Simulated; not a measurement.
# C₉H₁₆NOSc: single points with varied inputs, part 2 of 2

Gaussian basis; the settings change from run to run. Earlier steps stand in the parts before.

## (6) r2SCAN50/def2-TZVPP

Options: charge +1, multiplicity 2, atoms shaken by 0.03 Å, D3(BJ) with three-body dispersion, relativity set to scalar.

File in.yaml:

```yaml
crystal:
  periodic: [false, false, false]
  atoms:
    - {symbol: C, position_ang: [-1.394621, -2.913384, -0.734346]}
    - {symbol: O, position_ang: [-1.010196, -1.640944, -0.302859]}
    - {symbol: Sc, position_ang: [-0.158505, -0.024589, 0.032840]}
    - {symbol: N, position_ang: [-1.480607, 1.433290, 0.697446]}
    - {symbol: C, position_ang: [-2.969115, 1.048541, 0.757949]}
    - {symbol: C, position_ang: [-1.326571, 2.776155, 1.009774]}
    - {symbol: C, position_ang: [1.659240, 1.542384, -0.465960]}
    - {symbol: C, position_ang: [1.844821, 1.155747, 0.811922]}
    - {symbol: C, position_ang: [2.124760, -0.186560, 0.806730]}
    - {symbol: C, position_ang: [2.123496, -0.685630, -0.527939]}
    - {symbol: C, position_ang: [2.411652, -2.113020, -0.959924]}
    - {symbol: C, position_ang: [1.835034, 0.415229, -1.343107]}
    - {symbol: H, position_ang: [-1.837367, -3.421576, 0.166988]}
    - {symbol: H, position_ang: [-2.188498, -2.882172, -1.525966]}
    - {symbol: H, position_ang: [-0.548405, -3.520027, -1.007981]}
    - {symbol: H, position_ang: [-3.286082, 1.182027, 1.800531]}
    - {symbol: H, position_ang: [-3.541231, 1.719753, 0.105738]}
    - {symbol: H, position_ang: [-3.040159, 0.009413, 0.438488]}
    - {symbol: H, position_ang: [-1.934725, 3.452656, 0.389251]}
    - {symbol: H, position_ang: [-0.260854, 3.084186, 1.016131]}
    - {symbol: H, position_ang: [-1.664037, 3.015500, 2.098797]}
    - {symbol: H, position_ang: [1.436953, 2.523141, -0.826809]}
    - {symbol: H, position_ang: [1.737039, 1.769924, 1.695886]}
    - {symbol: H, position_ang: [2.340990, -0.881326, 1.660648]}
    - {symbol: H, position_ang: [3.425773, -2.256167, -1.127278]}
    - {symbol: H, position_ang: [2.130060, -2.840034, -0.323639]}
    - {symbol: H, position_ang: [1.826859, -2.374245, -1.892217]}
    - {symbol: H, position_ang: [1.713277, 0.365890, -2.421655]}
basis:
  gaussian: {orbitals: def2-TZVPP}
total_charge: 1
magnetization: {spin_polarized: true, initial_magnetization: 1}
hamiltonian: {xc: {name: r2SCAN50}, dispersion: d3bjatm, pseudopotentials: {relativity: scalar}}
```

Launch:

```sh
> dft run in.yaml --threads 11 --pin off --events-out ev --progress --plain --max-ram 166912MiB --backend cuda --devices 0, --max-vram 75GiB
```

Standard output:

```text
Functional definition: r2SCAN50
  name "r2SCAN50"
  cite "Bursch, Neugebauer, Ehlert & Grimme, J. Chem. Phys. 156, 134105 (2022) doi:10.1063/5.0086040"
  cite "Furness, Kaplan, Ning, Perdew & Sun, J. Phys. Chem. Lett. 11, 8208 (2020) doi:10.1021/acs.jpclett.0c02405"
  cite "Furness, Kaplan, Ning, Perdew & Sun, J. Phys. Chem. Lett. 11, 9248 (2020) doi:10.1021/acs.jpclett.0c03077"
  parent r2scan
  parameter a = 0.5
  parameter k0 = 0.174
  parameter k1 = 0.065
  parameter a1 = 4.9479
  exchange = (1 - a)*r2scan_x(k0 = k0, k1 = k1, a1 = a1) + a*exact_x
  correlation = r2scan_c
3872 factors; their error is unknown
mean field evaluation 1: about -33884.9722 eV, gradient 7.1e1 eV
mean field evaluation 2: about -33873.4865 eV, gradient 9.3e1 eV
mean field evaluation 4: about -33907.6997 eV, gradient 5.1e0 eV
mean field evaluation 8: about -33907.8352 eV, gradient 5.7e-1 eV
mean field evaluation 16: about -33908.0945 eV, gradient 5.4e-3 eV
mean field -33908.09445049 eV, -1246.0994873236 hartree, gradient 2.5e-5 eV, S^2 0.760354; 0 other end points of the search recorded, 0 dependent functions left out
reference -33908.09446426 eV, -1246.0994878297 hartree; 53, 52 occupied and 576, 577 virtual orbitals, 3872 factors
Total energy: -33908.41544317 eV, -1246.1112835871 hartree
Relativity: scalar
```

It took 6.5 s on 1 × H100 with 11 threads, shared host.

⟨S²⟩ 0.760.

## (7) PBE-QIDH/ANO-RCC-VTZP

Set apart from the defaults: unrestricted orbitals.

File in.yaml:

```yaml
crystal:
  periodic: [false, false, false]
  atoms:
    - {symbol: C, position_ang: [-1.410394, -2.896472, -0.678150]}
    - {symbol: O, position_ang: [-1.040604, -1.609055, -0.337725]}
    - {symbol: Sc, position_ang: [-0.201817, 0.025296, 0.038748]}
    - {symbol: N, position_ang: [-1.498140, 1.419671, 0.660040]}
    - {symbol: C, position_ang: [-2.895327, 1.057917, 0.755818]}
    - {symbol: C, position_ang: [-1.315020, 2.791018, 1.054626]}
    - {symbol: C, position_ang: [1.661546, 1.556936, -0.511347]}
    - {symbol: C, position_ang: [1.860414, 1.147661, 0.818105]}
    - {symbol: C, position_ang: [2.121765, -0.244062, 0.807556]}
    - {symbol: C, position_ang: [2.106931, -0.698632, -0.529750]}
    - {symbol: C, position_ang: [2.383027, -2.087941, -0.998765]}
    - {symbol: C, position_ang: [1.800268, 0.417016, -1.339984]}
    - {symbol: H, position_ang: [-1.870454, -3.414393, 0.173327]}
    - {symbol: H, position_ang: [-2.140961, -2.894846, -1.497406]}
    - {symbol: H, position_ang: [-0.547473, -3.493580, -1.003524]}
    - {symbol: H, position_ang: [-3.278969, 1.174006, 1.782453]}
    - {symbol: H, position_ang: [-3.526863, 1.688805, 0.109464]}
    - {symbol: H, position_ang: [-3.053006, 0.017335, 0.459016]}
    - {symbol: H, position_ang: [-1.894649, 3.480984, 0.419553]}
    - {symbol: H, position_ang: [-0.266015, 3.085627, 0.990139]}
    - {symbol: H, position_ang: [-1.647555, 2.967039, 2.090859]}
    - {symbol: H, position_ang: [1.426574, 2.558046, -0.843462]}
    - {symbol: H, position_ang: [1.806362, 1.776506, 1.695233]}
    - {symbol: H, position_ang: [2.323631, -0.859064, 1.675217]}
    - {symbol: H, position_ang: [3.450230, -2.225971, -1.198240]}
    - {symbol: H, position_ang: [2.090639, -2.828060, -0.251445]}
    - {symbol: H, position_ang: [1.845121, -2.312912, -1.921710]}
    - {symbol: H, position_ang: [1.710728, 0.401135, -2.418668]}
basis:
  gaussian: {orbitals: ANO-RCC-VTZP}
magnetization: {spin_polarized: true, initial_magnetization: 0}
hamiltonian: {xc: {name: PBE-QIDH}}
output: {forces: true}
```

The command is unchanged.

Standard output:

```text
Functional definition: PBE-QIDH
  name "PBE-QIDH"
  cite "Brémond, Sancho-García, Pérez-Jiménez & Adamo, J. Chem. Phys. 141, 031101 (2014) doi:10.1063/1.4890314"
  cite "Perdew, Burke & Ernzerhof, Phys. Rev. Lett. 77, 3865 (1996) doi:10.1103/PhysRevLett.77.3865"
  parameter a = 3^(-1/3)
  parameter c = 1/3
  exchange = (1 - a)*pbe_x + a*exact_x
  correlation = (1 - c)*pbe_c + c*(mp2_os + mp2_ss)
3609 factors; integrals over basis functions are off by at most 1.1e-3 eV
mean field evaluation 1: about -33879.4812 eV, gradient 5.6e1 eV
mean field evaluation 2: about -33879.7223 eV, gradient 5.6e1 eV
mean field evaluation 4: about -33893.4808 eV, gradient 9.1e0 eV
mean field evaluation 8: about -33893.8207 eV, gradient 6.7e-1 eV
mean field evaluation 16: about -33893.8226 eV, gradient 6.9e-4 eV
mean field -33893.82257517 eV, -1245.5750055794 hartree, gradient 3.9e-6 eV, S^2 0.000000; 0 other end points of the search recorded, 0 dependent functions left out
16 core orbitals not correlated: weight in the atoms' cores, before any rotation towards them, 1.000 or more for the frozen orbitals, at most 0.000 for the correlated occupied ones
reference -33893.82260890 eV, -1245.5750068191 hartree; 37, 37 occupied and 560, 560 virtual orbitals, 3609 factors
second order -72.87493874 eV of doubles, -0.00000000 eV of singles
the calculation of the forces begins
Total energy: -33918.11425515 eV, -1246.4677083532 hartree
Relativity: scalar
Atom 0 at    -1.410394    -2.896472    -0.678150 Å, force    -0.078289    -0.194358    -0.047833 eV/Å
Atom 1 at    -1.040604    -1.609055    -0.337725 Å, force     0.087212     0.080124     0.011549 eV/Å
Atom 2 at    -0.201817     0.025296     0.038748 Å, force     0.003360    -0.022687    -0.007761 eV/Å
Atom 3 at    -1.498140     1.419671     0.660040 Å, force     0.068267    -0.074416    -0.033040 eV/Å
Atom 4 at    -2.895327     1.057917     0.755818 Å, force    -0.175536     0.013956     0.030374 eV/Å
Atom 5 at    -1.315020     2.791018     1.054626 Å, force    -0.042257     0.153757     0.053583 eV/Å
Atom 6 at     1.661546     1.556936    -0.511347 Å, force    -0.053310     0.002140    -0.014291 eV/Å
Atom 7 at     1.860414     1.147661     0.818105 Å, force    -0.044984    -0.010164     0.026297 eV/Å
Atom 8 at     2.121765    -0.244062     0.807556 Å, force    -0.017546    -0.027867     0.008019 eV/Å
Atom 9 at     2.106931    -0.698632    -0.529750 Å, force    -0.072269     0.094322     0.040327 eV/Å
Atom 10 at     2.383027    -2.087941    -0.998765 Å, force     0.055505    -0.137139    -0.050690 eV/Å
Atom 11 at     1.800268     0.417016    -1.339984 Å, force    -0.020074    -0.019124    -0.017417 eV/Å
Atom 12 at    -1.870454    -3.414393     0.173327 Å, force     0.097765     0.121514    -0.161155 eV/Å
Atom 13 at    -2.140961    -2.894846    -1.497406 Å, force     0.150692     0.019870     0.164745 eV/Å
Atom 14 at    -0.547473    -3.493580    -1.003524 Å, force    -0.162957     0.137104     0.068926 eV/Å
Atom 15 at    -3.278969     1.174006     1.782453 Å, force     0.085717    -0.017567    -0.181051 eV/Å
Atom 16 at    -3.526863     1.688805     0.109464 Å, force     0.128712    -0.107514     0.110721 eV/Å
Atom 17 at    -3.053006     0.017335     0.459016 Å, force     0.038473     0.174522     0.048069 eV/Å
Atom 18 at    -1.894649     3.480984     0.419553 Å, force     0.100593    -0.137889     0.103695 eV/Å
Atom 19 at    -0.266015     3.085627     0.990139 Å, force    -0.170332    -0.059612     0.006807 eV/Å
Atom 20 at    -1.647555     2.967039     2.090859 Å, force     0.058167    -0.049201    -0.184720 eV/Å
Atom 21 at     1.426574     2.558046    -0.843462 Å, force     0.039194    -0.167256     0.055830 eV/Å
Atom 22 at     1.806362     1.776506     1.695233 Å, force     0.009334    -0.104513    -0.146511 eV/Å
Atom 23 at     2.323631    -0.859064     1.675217 Å, force    -0.029720     0.102855    -0.145107 eV/Å
Atom 24 at     3.450230    -2.225971    -1.198240 Å, force    -0.190568     0.041432     0.040721 eV/Å
Atom 25 at     2.090639    -2.828060    -0.251445 Å, force     0.037702     0.134400    -0.116970 eV/Å
Atom 26 at     1.845121    -2.312912    -1.921710 Å, force     0.078011     0.050306     0.157367 eV/Å
Atom 27 at     1.710728     0.401135    -2.418668 Å, force     0.019138     0.003004     0.179515 eV/Å
Dipole moment:     0.111124    -0.162090    -0.066259 e Å
```

Run time: 30 s. Hardware: 1 × H100 with 11 threads, shared host; peak host memory 11 GiB.

Largest force 0.224 eV/Å, dipole 1.00 D, ⟨S²⟩ 0.000.

## (8) HSE06/x2c-TZVPPall

Options: high accuracy.

Edit in.yaml of step 7 so:

```diff
@@ -32,5 +32,4 @@
 basis:
-  gaussian: {orbitals: ANO-RCC-VTZP}
-magnetization: {spin_polarized: true, initial_magnetization: 0}
-hamiltonian: {xc: {name: PBE-QIDH}}
-output: {forces: true}
+  gaussian: {orbitals: x2c-TZVPPall}
+hamiltonian: {xc: {name: HSE06}}
+accuracy: high
```

Launched as before.

Standard output:

```text
Functional definition: HSE06
  name "HSE06"
  cite "Heyd, Scuseria & Ernzerhof, J. Chem. Phys. 118, 8207 (2003) doi:10.1063/1.1564060"
  cite "Krukau, Vydrov, Izmaylov & Scuseria, J. Chem. Phys. 125, 224106 (2006) doi:10.1063/1.2404663"
  cite "Heyd & Scuseria, J. Chem. Phys. 120, 7274 (2004) doi:10.1063/1.1668634"
  cite "Ernzerhof & Perdew, J. Chem. Phys. 109, 3313 (1998) doi:10.1063/1.476928"
  cite "Perdew, Burke & Ernzerhof, Phys. Rev. Lett. 77, 3865 (1996) doi:10.1103/PhysRevLett.77.3865"
  parent pbe
  parameter a = 0.25
  parameter omega = 0.11/bohr
  # The whole range is PBE's own exchange, as in plane waves. The composition of these papers is wPBEh.
  exchange = pbe_x - a*pbe_x_sr(omega) + a*exact_x_sr(omega)
  correlation = pbe_c
11509 factors; integrals over basis functions are off by at most 2.1e-7 eV
200 factors; integrals over basis functions are off by at most 1.3e-9 eV
mean field evaluation 1: about -33889.7258 eV, gradient 1.2e2 eV
mean field evaluation 2: about -33747.3645 eV, gradient 3.0e2 eV
mean field evaluation 4: about -33918.3284 eV, gradient 3.0e1 eV
mean field evaluation 8: about -33920.2289 eV, gradient 8.9e-1 eV
mean field evaluation 16: about -33920.6062 eV, gradient 3.2e-3 eV
mean field -33920.60622676 eV, -1246.5592866206 hartree, gradient 9.3e-8 eV, S^2 0.000000; 0 other end points of the search recorded, 0 dependent functions left out
reference -33920.60623349 eV, -1246.5592868682 hartree; 53, 53 occupied and 576, 576 virtual orbitals, 11509 factors
Total energy: -33920.60623349 eV, -1246.5592868682 hartree
Relativity: scalar
```

It took 14 s on 1 × H100 with 11 threads, shared host; peak host memory 3.1 GiB.

## (9) wPBEh/cc-pVTZ-DK

Options: density fitting with def2-universal-jkfit.

Edit in.yaml of step 8 so:

```diff
@@ -32,4 +32,3 @@
 basis:
-  gaussian: {orbitals: x2c-TZVPPall}
-hamiltonian: {xc: {name: HSE06}}
-accuracy: high
+  gaussian: {orbitals: cc-pVTZ-DK, fitting: {mean_field: def2-universal-jkfit}}
+hamiltonian: {xc: {name: wPBEh}}
```

Launched as before.

Standard output:

```text
Functional definition: wPBEh
  name "wPBEh"
  cite "Heyd, Scuseria & Ernzerhof, J. Chem. Phys. 118, 8207 (2003) doi:10.1063/1.1564060"
  cite "Krukau, Vydrov, Izmaylov & Scuseria, J. Chem. Phys. 125, 224106 (2006) doi:10.1063/1.2404663"
  cite "Heyd & Scuseria, J. Chem. Phys. 120, 7274 (2004) doi:10.1063/1.1668634"
  cite "Ernzerhof & Perdew, J. Chem. Phys. 109, 3313 (1998) doi:10.1063/1.476928"
  cite "Perdew, Burke & Ernzerhof, Phys. Rev. Lett. 77, 3865 (1996) doi:10.1103/PhysRevLett.77.3865"
  parent pbe
  parameter a = 0.25
  parameter omega = 0.11/bohr
  exchange = wpbe_x - a*pbe_x_sr(omega) + a*exact_x_sr(omega)
  correlation = pbe_c
1381 factors; integrals over basis functions are off by at most 9.3e-1 eV
1381 factors; integrals over basis functions are off by at most 1.9e-7 eV
mean field evaluation 1: about -33894.9995 eV, gradient 1.1e2 eV
mean field evaluation 2: about -33779.3940 eV, gradient 2.8e2 eV
mean field evaluation 4: about -33921.8388 eV, gradient 2.6e1 eV
mean field evaluation 8: about -33923.2683 eV, gradient 2.3e-1 eV
mean field evaluation 16: about -33923.2753 eV, gradient 8.9e-4 eV
mean field -33923.27528540 eV, -1246.6573727167 hartree, gradient 2.5e-5 eV, S^2 0.000000; 0 other end points of the search recorded, 0 dependent functions left out
reference -33923.27536361 eV, -1246.6573755909 hartree; 53, 53 occupied and 569, 569 virtual orbitals, 1381 factors
Total energy: -33923.27536361 eV, -1246.6573755909 hartree
Relativity: scalar
```

Run time: 3.2 s. Hardware: 1 × H100 with 11 threads, shared host.

## (10) B3LYP/x2c-TZVPPall

This run has charge -1, multiplicity 2, atoms shaken by 0.15 Å.

File in.yaml:

```yaml
crystal:
  periodic: [false, false, false]
  atoms:
    - {symbol: C, position_ang: [-1.333016, -2.709468, -0.833006]}
    - {symbol: O, position_ang: [-0.828675, -1.510400, -0.260540]}
    - {symbol: Sc, position_ang: [-0.233608, 0.056243, 0.341716]}
    - {symbol: N, position_ang: [-1.274966, 1.343084, 0.621554]}
    - {symbol: C, position_ang: [-3.322880, 0.955674, 0.677954]}
    - {symbol: C, position_ang: [-1.397728, 2.743556, 0.862319]}
    - {symbol: C, position_ang: [1.563963, 1.514603, -0.498834]}
    - {symbol: C, position_ang: [1.922770, 1.217519, 0.815114]}
    - {symbol: C, position_ang: [2.065245, -0.408648, 0.803082]}
    - {symbol: C, position_ang: [2.200623, -0.542496, -0.465732]}
    - {symbol: C, position_ang: [2.439856, -2.021514, -1.182665]}
    - {symbol: C, position_ang: [1.821624, 0.544415, -1.510886]}
    - {symbol: H, position_ang: [-1.963196, -3.384878, 0.284856]}
    - {symbol: H, position_ang: [-2.395431, -3.078504, -1.677650]}
    - {symbol: H, position_ang: [-0.364454, -3.419675, -1.091810]}
    - {symbol: H, position_ang: [-3.205474, 1.338091, 1.801251]}
    - {symbol: H, position_ang: [-3.416342, 1.697224, 0.028169]}
    - {symbol: H, position_ang: [-3.017291, 0.320368, 0.174003]}
    - {symbol: H, position_ang: [-2.066632, 3.329909, 0.353023]}
    - {symbol: H, position_ang: [-0.196380, 3.030364, 1.139495]}
    - {symbol: H, position_ang: [-1.613381, 2.990722, 1.887494]}
    - {symbol: H, position_ang: [1.510755, 2.535771, -1.037548]}
    - {symbol: H, position_ang: [1.950589, 1.760622, 1.715695]}
    - {symbol: H, position_ang: [2.310067, -0.991966, 1.879071]}
    - {symbol: H, position_ang: [3.391851, -2.125778, -1.341827]}
    - {symbol: H, position_ang: [2.254366, -2.708951, -0.452543]}
    - {symbol: H, position_ang: [1.896730, -2.322527, -1.865447]}
    - {symbol: H, position_ang: [1.453820, 0.274324, -2.466282]}
basis:
  gaussian: {orbitals: x2c-TZVPPall}
total_charge: -1
magnetization: {spin_polarized: true, initial_magnetization: 1}
hamiltonian: {xc: {name: B3LYP}}
output: {forces: true}
```

Launched as before.

Standard output:

```text
Functional definition: B3LYP
  name "B3LYP"
  cite "Stephens, Devlin, Chabalowski & Frisch, J. Phys. Chem. 98, 11623 (1994) doi:10.1021/j100096a001"
  cite "Becke, Phys. Rev. A 38, 3098 (1988) doi:10.1103/PhysRevA.38.3098"
  cite "Lee, Yang & Parr, Phys. Rev. B 37, 785 (1988) doi:10.1103/PhysRevB.37.785"
  cite "Vosko, Wilk & Nusair, Can. J. Phys. 58, 1200 (1980) doi:10.1139/p80-159"
  parameter a0 = 0.2
  parameter ax = 0.72
  parameter ac = 0.81
  exchange = (1 - a0 - ax)*slater_x + ax*b88_x + a0*exact_x
  correlation = (1 - ac)*vwn_rpa_c + ac*lyp_c
3414 factors; their error is unknown
mean field evaluation 1: about -33899.0359 eV, gradient 8.2e1 eV
mean field evaluation 2: about -33710.3694 eV, gradient 1.7e2 eV
mean field evaluation 4: about -33927.6333 eV, gradient 1.6e1 eV
mean field evaluation 8: about -33928.9550 eV, gradient 5.6e-1 eV
mean field evaluation 16: about -33928.9930 eV, gradient 3.8e-2 eV
mean field evaluation 32: about -33928.9930 eV, gradient 2.6e-5 eV
mean field -33928.99298533 eV, -1246.8674943135 hartree, gradient 2.6e-5 eV, S^2 0.754817; 3 other end points of the search recorded, 0 dependent functions left out
the calculation of the forces begins
reference -33928.99343361 eV, -1246.8675107874 hartree; 54, 53 occupied and 575, 576 virtual orbitals, 3414 factors
Total energy: -33928.99343361 eV, -1246.8675107874 hartree
Relativity: scalar
Atom 0 at    -1.333016    -2.709468    -0.833006 Å, force    -0.665965    -3.719355     3.205014 eV/Å
Atom 1 at    -0.828675    -1.510400    -0.260540 Å, force    -3.609961    -6.012270    -3.944733 eV/Å
Atom 2 at    -0.233608     0.056243     0.341716 Å, force     5.451775    -1.340411    -0.049757 eV/Å
Atom 3 at    -1.274966     1.343084     0.621554 Å, force    -3.251378     6.276049     0.804220 eV/Å
Atom 4 at    -3.322880     0.955674     0.677954 Å, force    -5.642940     8.951568    11.564336 eV/Å
Atom 5 at    -1.397728     2.743556     0.862319 Å, force     5.622572    -1.696263     3.556389 eV/Å
Atom 6 at     1.563963     1.514603    -0.498834 Å, force     1.363587     4.710108    -3.030152 eV/Å
Atom 7 at     1.922770     1.217519     0.815114 Å, force    -0.781828    -3.564301    -0.629403 eV/Å
Atom 8 at     2.065245    -0.408648     0.803082 Å, force     1.538485     4.680927     7.112905 eV/Å
Atom 9 at     2.200623    -0.542496    -0.465732 Å, force    -0.249652    -5.949318   -10.286480 eV/Å
Atom 10 at     2.439856    -2.021514    -1.182665 Å, force     0.648286     5.666380     8.031681 eV/Å
Atom 11 at     1.821624     0.544415    -1.510886 Å, force     0.855262    -2.933904     7.098769 eV/Å
Atom 12 at    -1.963196    -3.384878     0.284856 Å, force     1.790612     1.447134    -2.985913 eV/Å
Atom 13 at    -2.395431    -3.078504    -1.677650 Å, force     3.110926     2.223607     1.823364 eV/Å
Atom 14 at    -0.364454    -3.419675    -1.091810 Å, force    -2.644731     1.546473     0.226217 eV/Å
Atom 15 at    -3.205474     1.338091     1.801251 Å, force    -0.498795    -1.763692    -2.700983 eV/Å
Atom 16 at    -3.416342     1.697224     0.028169 Å, force    -1.125832     3.776031    -2.225091 eV/Å
Atom 17 at    -3.017291     0.320368     0.174003 Å, force     4.562844   -11.846696    -6.569386 eV/Å
Atom 18 at    -2.066632     3.329909     0.353023 Å, force    -0.909792     1.659743    -2.233497 eV/Å
Atom 19 at    -0.196380     3.030364     1.139495 Å, force    -2.503002     0.723033    -1.965660 eV/Å
Atom 20 at    -1.613381     2.990722     1.887494 Å, force    -1.214434    -0.323716     1.160494 eV/Å
Atom 21 at     1.510755     2.535771    -1.037548 Å, force    -0.602904    -0.898941     2.042150 eV/Å
Atom 22 at     1.950589     1.760622     1.715695 Å, force    -0.181320     0.912045     0.536577 eV/Å
Atom 23 at     2.310067    -0.991966     1.879071 Å, force    -0.525513     1.298056    -3.618128 eV/Å
Atom 24 at     3.391851    -2.125778    -1.341827 Å, force     5.457737    -0.346373    -1.510345 eV/Å
Atom 25 at     2.254366    -2.708951    -0.452543 Å, force    -0.550404    -1.990718     2.444377 eV/Å
Atom 26 at     1.896730    -2.322527    -1.865447 Å, force    -5.333819    -1.790714    -7.206930 eV/Å
Atom 27 at     1.453820     0.274324    -2.466282 Å, force    -0.109816     0.305516    -0.650035 eV/Å
Dipole moment:     1.136395    -0.322845    -0.032900 e Å
```

Run time: 7.5 s. Hardware: 1 × H100 with 11 threads, shared host.

Largest force 15.675 eV/Å, ⟨S²⟩ 0.755.

## (11) The runs in one table

| level | charge | multiplicity | geometry | functions | energy (eV) | time |
| --- | --- | --- | --- | --- | --- | --- |
| B3LYP5/pcseg-2 | 0 | 1 | relaxed | 610 | -33829.726 | 3.2 s |
| r2SCAN0/STO-3G | 0 | 1 | relaxed | 89 | -33456.818 | 2.7 s |
| CCSD(T)/def2-mTZVPP | 0 | 1 | relaxed | 332 | -33785.834 | 12 s |
| BHLYP/6-31G* | 0 | 1 | relaxed | 233 | -33825.315 | 5.5 s |
| r2SCAN50/def2-TZVPP | 1 | 2 | shaken | 629 | -33908.415 | 6.5 s |
| PBE-QIDH/ANO-RCC-VTZP | 0 | 1 | relaxed | 613 | -33918.114 | 30 s |
| HSE06/x2c-TZVPPall | 0 | 1 | relaxed | 629 | -33920.606 | 14 s |
| wPBEh/cc-pVTZ-DK | 0 | 1 | relaxed | 622 | -33923.275 | 3.2 s |
| B3LYP/x2c-TZVPPall | -1 | 2 | shaken | 629 | -33928.993 | 7.5 s |

## (12) Summary of results

The summary covers parts 1 to 2.

| quantity | value |
| --- | --- |
| runs | 9 |
| quickest | r2SCAN0/STO-3G, 2.7 s |
| slowest | PBE-QIDH/ANO-RCC-VTZP, 30 s |
| spread of total energies, same state and geometry | 466.5 eV |
| dipole, same state and geometry | 0.91 to 1.31 D |

In words: Run time spans a factor of 11, from r2SCAN0/STO-3G to PBE-QIDH/ANO-RCC-VTZP. The jobs differ in tasks and options as well as level. The totals spread over 466 eV; they can't be compared across methods or bases. Some of these runs are scalar-relativistic and others not, which shifts the totals of all-electron atoms past neon by eV; core potentials, where a basis has them, take the core out of the total altogether. At the PBE0-D4/def2-TZVP geometry and in the same state, runs without warnings or point charges leave forces up to 2.65 eV/Å (r2SCAN0/STO-3G). At that geometry and state the dipole changes by 44 % between the lowest and highest value.

Hardware for the timed runs behind this: 11 threads (processor not recorded), plus one NVIDIA H100 GPU for 7 of the runs. The program was a development build.
